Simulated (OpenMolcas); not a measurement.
# Os³⁺ among point charges: CASSCF and CASPT2 levels and susceptibility

Aim: the splitting of the states of Os³⁺ in the field of 3 point charges, its lowest levels with spin-orbit coupling and its magnetic susceptibility.

Method: state-averaged CASSCF and CASPT2, spin-orbit coupling by RASSI with atomic mean-field integrals. Code: OpenMolcas 26.06.

**1. What is computed**

```
Species                           : Os³⁺ (osmium, Z = 76, 73 electrons)
Basis                             : ANO-RCC-VTZP [8s7p5d3f2g1h], 104 functions
Scalar Hamiltonian                : DKH2, point nucleus
Inactive shells                   : 1s 2s 2p 3s 3p 3d 4s 4p 4d 4f 5s 5p
Active space                      : 5 electrons in 5 orbitals (5d)
Some configurations of this space : 5d5
Orbitals                          : optimised for each spin and parity, averaged over all roots
```

The outer shells:

5d5
```
5d [↑ ][↑ ][↑ ][↑ ][↑ ]
```

The ion sits among 3 point charges of -1.5 e arranged as a planar triangle (D3h), 2.16 Å from the ion.

The work runs as a chain of OpenMolcas steps in one folder; each step below is one input file. Labels, J, g values, rates, χT and fits are worked out afterwards by a script from the matrices that RASSI stores.

**2. One- and two-electron integrals**

Input file a.inp:

```
&GATEWAY
Coord
1

Os 0.0 0.0 0.0
Basis=ANO-RCC-VTZP
Group=NoSym
NoMove
AngMom=0.0 0.0 0.0
AMFI
XField
3 Angstrom 0
2.160000 0.000000 0.000000 -1.500000
-1.080000 1.870615 0.000000 -1.500000
-1.080000 -1.870615 0.000000 -1.500000
&SEWARD
```

Started as:

```console
> OMP_NUM_THREADS=1 MOLCAS_MEM=1689 MOLCAS_PROJECT=a pymolcas a.inp > a.log
```

What it wrote:

```text
Basis set label: OS.ANO-RCC...8S7P5D3F2G1H.

      Electronic valence basis set:
      ------------------
      Associated Effective Charge  76.000000 au
      Associated Actual Charge     76.000000 au
      Nuclear Model: Point charge

      Shell  nPrim  nBasis  Cartesian Spherical Contaminant
         s      24       8        X
         p      21       7        X
         d      15       5                 X
         f      11       3                 X
         g       4       2                 X
         h       2       1                 X
                  Relativistic Douglas-Kroll-Hess integrals:
                    - DKH order of Hamiltonian: 2
                    - DKH order of Properties : 0
                  Atomic mean-field integrals
```

**3. CASSCF: sextets, 1 root**

Input file a.inp:

```
&RASSCF
FileOrb=start.orb
Symmetry=1
Spin=6
nActEl=5 0 0
Inactive=34
Ras2=5
CIRoot=1 1 1
SDav=1
CIMx=300
Iter=120 100
PrWF=0.3
OrbListing=Nothing
MaxOrb=0
>>> COPY $Project.JobIph JOB001
```

Started as:

```console
> OMP_NUM_THREADS=1 MOLCAS_MEM=1689 MOLCAS_PROJECT=a pymolcas a.inp > a.log
```

start.orb holds the contracted functions of the basis, ordered by shell, or the orbitals of the step before.

What it wrote, shortened:

```text
[...]
      Number of active orbitals                  5
[...]
      Spin quantum number                      2.5
[...]
      Active orbitals                            5
[...]
      Number of CSFs                             1
      Number of root(s) required                 1
[...]
      Convergence after 12 iterations
[...]
      Natural orbitals and occupation numbers for root  1
      sym 1:   1.000000   1.000000   1.000000   1.000000   1.000000
::    RASSCF root number  1 Total energy: -17239.17017844
```

**4. CASSCF: quartets, 24 roots**

Input file a.inp:

```
&RASSCF
FileOrb=start.orb
Symmetry=1
Spin=4
nActEl=5 0 0
Inactive=34
Ras2=5
CIRoot=24 24 1
SDav=24
CIMx=300
Iter=120 100
PrWF=0.3
OrbListing=Nothing
MaxOrb=0
>>> COPY $Project.JobIph JOB002
```

What it wrote, shortened:

```text
[...]
      Number of active orbitals                  5
[...]
      Spin quantum number                      1.5
[...]
      Active orbitals                            5
[...]
      Number of CSFs                            24
      Number of root(s) required                24
[...]
      Convergence after  9 iterations
[...]
      Natural orbitals and occupation numbers for root  1
      sym 1:   0.642714   1.357286   1.000000   1.357287   0.642713
      Natural orbitals and occupation numbers for root  2
      sym 1:   0.642250   1.357751   1.000000   1.357750   0.642249
      Natural orbitals and occupation numbers for root  3
      sym 1:   1.000000   1.000000   1.664786   1.000000   0.335214
::    RASSCF root number  1 Total energy: -17239.07167093
::    RASSCF root number  2 Total energy: -17239.07137584
::    RASSCF root number  3 Total energy: -17239.06827956
[...]
::    RASSCF root number 21 Total energy: -17238.96092543
::    RASSCF root number 22 Total energy: -17238.96077398
::    RASSCF root number 23 Total energy: -17238.94521724
::    RASSCF root number 24 Total energy: -17238.94521723
```

**5. CASSCF: doublets, 75 roots**

Input file a.inp:

```
&RASSCF
FileOrb=start.orb
Symmetry=1
Spin=2
nActEl=5 0 0
Inactive=34
Ras2=5
CIRoot=75 75 1
SDav=75
CIMx=300
Iter=120 100
PrWF=0.3
OrbListing=Nothing
MaxOrb=0
>>> COPY $Project.JobIph JOB003
```

What it wrote, shortened:

```text
[...]
      Number of active orbitals                  5
[...]
      Spin quantum number                      0.5
[...]
      Active orbitals                            5
[...]
      Number of CSFs                            75
      Number of root(s) required                75
[...]
      Convergence after  8 iterations
[...]
      Natural orbitals and occupation numbers for root  1
      sym 1:   0.687599   1.376153   0.872496   1.376153   0.687599
      Natural orbitals and occupation numbers for root  2
      sym 1:   0.689314   1.375517   0.870339   1.375516   0.689313
      Natural orbitals and occupation numbers for root  3
      sym 1:   1.339388   1.084698   0.618280   1.339389   0.618245
::    RASSCF root number  1 Total energy: -17239.01356032
::    RASSCF root number  2 Total energy: -17239.01353673
::    RASSCF root number  3 Total energy: -17239.01338430
[...]
::    RASSCF root number 27 Total energy: -17238.98298961
::    RASSCF root number 28 Total energy: -17238.98192132
::    RASSCF root number 29 Total energy: -17238.98192132
::    RASSCF root number 30 Total energy: -17238.98081885
```

**6. State interaction with spin-orbit coupling**

Input file a.inp:

```
&RASSI
NrOfJobIphs=3 1 24 75
1
1 2 3 4 5 6 7 8 9 10 11 12 13 14 15 16 17 18 19 20 21 22 23 24
1 2 3 4 5 6 7 8 9 10 11 12 13 14 15 16 17 18 19 20 21 22 23 24 25 26 27
28 29 30 31 32 33 34 35 36 37 38 39 40 41 42 43 44 45 46 47 48 49 50 51
52 53 54 55 56 57 58 59 60 61 62 63 64 65 66 67 68 69 70 71 72 73 74 75
IphNames
JOB001
JOB002
JOB003
EJob
SpinOrbit
DIPRint=1.0
SOCoupling=1000.0
Subsets=2
Property=9
'ANGMOM' 1 'ANGMOM' 2 'ANGMOM' 3 'MLTPL  1' 1 'MLTPL  1' 2 'MLTPL  1' 3
'AMFI' 1 'AMFI' 2 'AMFI' 3
SOProperty=3
'ANGMOM' 1 'ANGMOM' 2 'ANGMOM' 3
```

What it wrote, shortened:

```text
SPIN-FREE ENERGIES:
  (Shifted by EMIN (a.u.) =     -17239.1701784380)
 SF State       Relative EMIN(au)   Rel lowest level(eV)    D:o, cm**(-1)      L_eff
     1             0.0000000000        0.0000000000              0.0000         0.0
     2             0.0985075057        2.6805257854          21619.8985         3.8
     3             0.0988025970        2.6885556303          21684.6636         3.8
     4             0.1018988772        2.7728097053          22364.2185         3.7
     5             0.1018988785        2.7728097398          22364.2188         3.7
     6             0.1062513014        2.8912452004          23319.4652         1.7
     7             0.1062513014        2.8912452004          23319.4652         1.7
     8             0.1115005491        3.0340845090          24471.5419         4.0
     9             0.1115005491        3.0340845090          24471.5419         4.0
    10             0.1152200832        3.1352981866          25287.8853         3.9
[...]
Eigenvalues of complex Hamiltonian:
   -----------------------------------
  (Shifted by EMIN (a.u.) =     -17239.1701784380)
 SO State       Relative EMIN(au)   Rel lowest level(eV)    D:o, cm**(-1)     J-value
     1            -0.0119776952        0.0000000000              0.0000         2.5
     2            -0.0119776952        0.0000000000              0.0000         2.5
     3            -0.0113442072        0.0172380877            139.0346         2.1
     4            -0.0113442072        0.0172380877            139.0346         2.1
     5            -0.0103220022        0.0450537021            363.3826         1.2
     6            -0.0103220022        0.0450537021            363.3826         1.2
     7             0.0632335951        2.0466034704          16506.9702         2.6
     8             0.0632335951        2.0466034704          16506.9702         2.6
     9             0.0711960921        2.2632740519          18254.5363         2.8
    10             0.0711960921        2.2632740519          18254.5363         2.8
    11             0.0751660527        2.3713021823          19125.8419         2.5
[...]
```

Time for these steps: 40 s (1 thread of Arm Neoverse V2, shared host).

States without spin-orbit coupling:

| state | degeneracy | E (cm-1) | free-ion L (%) |
| --- | --- | --- | --- |
| 6A1 | 1 | 0 | S (100) |
| 4A2 | 1 | 21620 | G (85) |
| 4A1 | 1 | 21685 | G (85) |
| 4E | 2 | 22364 | G (74) |
| 4E | 2 | 23319 | D (54) |
| 4E | 2 | 24472 | G (100) |
| 4E | 2 | 25288 | G (95) |
| 4A1 | 1 | 25620 | G (80) |
| 4A2 | 1 | 29145 | P (100) |
| 4A1 | 1 | 29268 | D (80) |
| 4E | 2 | 30224 | D (70) |
| 2A2 | 1 | 34374 | I (75) |
| 2A1 | 1 | 34379 | I (76) |
| 2A1 | 1 | 34412 | I (82) |
| 2E | 2 | 34414 | I (74) |
| 2E | 2 | 34576 | I (77) |
| 2E | 2 | 34638 | I (88) |
| 4E | 2 | 34656 | P (59) |
| 2E | 2 | 35665 | I (94) |
| doublet | 2 | 35969 | I (100) |
| 2A1 | 1 | 36296 | F (87) |
| 2A2 | 1 | 36304 | F (87) |
| 2E | 2 | 36564 | G (27) |
| 2E | 2 | 37550 | D (42) |

With spin-orbit coupling:

| E (cm-1) | Degeneracy | Label | 2S+1 | g |
| --- | --- | --- | --- | --- |
| 0.0 | 2 | E1/2 | 6 | 1.96 5.87 5.87 |
| 139.0 | 2 | E3/2 | 6 | 0.00 0.00 5.89 |
| 363.4 | 2 | E1/2 | 6 | 0.00 0.00 9.85 |
| 16507 | 2 | E1/2 | 4 | 0.41 3.34 3.34 |
| 18255 | 2 | E3/2 | 4 | 0.00 0.00 1.37 |
| 19126 | 2 | E1/2 | 4 | 2.19 3.03 3.03 |
| 20510 | 2 | E1/2 | 4 | 0.25 0.25 4.45 |
| 21196 | 2 | E3/2 | 4 | 0.00 0.00 2.24 |
| 21618 | 2 | E1/2 | 4 | 0.26 0.26 7.83 |
| 22641 | 2 | E1/2 | 4 | 0.03 0.03 3.44 |
| 22973 | 2 | E3/2 | 4 | 0.00 0.00 11.21 |
| 23076 | 2 | E1/2 | 4 | 1.20 1.20 1.88 |
| 23466 | 2 | E3/2 | 4 | 0.00 0.00 4.05 |
| 23772 | 2 | E1/2 | 4 | 0.03 0.03 5.54 |
| 24318 | 2 | E1/2 | 4 | 0.41 0.41 0.41 |
| 24834 | 2 | E1/2 | 4 | 0.03 0.03 7.24 |
| 24880 | 2 | E3/2 | 4 | 0.00 0.00 3.83 |
| 25027 | 2 | E1/2 | 4 | 1.20 1.56 1.56 |
| 25198 | 2 | E1/2 | 4 | 0.00 0.00 13.72 |
| 25788 | 2 | E1/2 | 4 | 0.03 0.03 8.87 |
| 25865 | 2 | E1/2 | 4 | 2.53 3.98 3.98 |
| 26590 | 2 | E3/2 | 4 | 0.00 0.00 5.27 |
| 26680 | 2 | E3/2 | 4 | 0.00 0.00 10.42 |
| 26735 | 2 | E1/2 | 4 | 0.04 0.04 7.27 |

The table of states holds 24 of 66 computed; the rest, higher up, is left out. Labels of spin-orbit levels are those of the rotation subgroup (D3 for D3h). Principal g values are given for doublets only; a zero marks a field direction without first-order Zeeman splitting.

Powder χT (cm³ K/mol): 2.31 at 2 K, 2.37 at 5 K, 2.47 at 10 K, 2.66 at 20 K, 3.19 at 50 K, 3.68 at 100 K, 3.89 at 150 K, 4.00 at 200 K, 4.06 at 250 K, 4.10 at 300 K.

(Continued in part 2 of 2.)
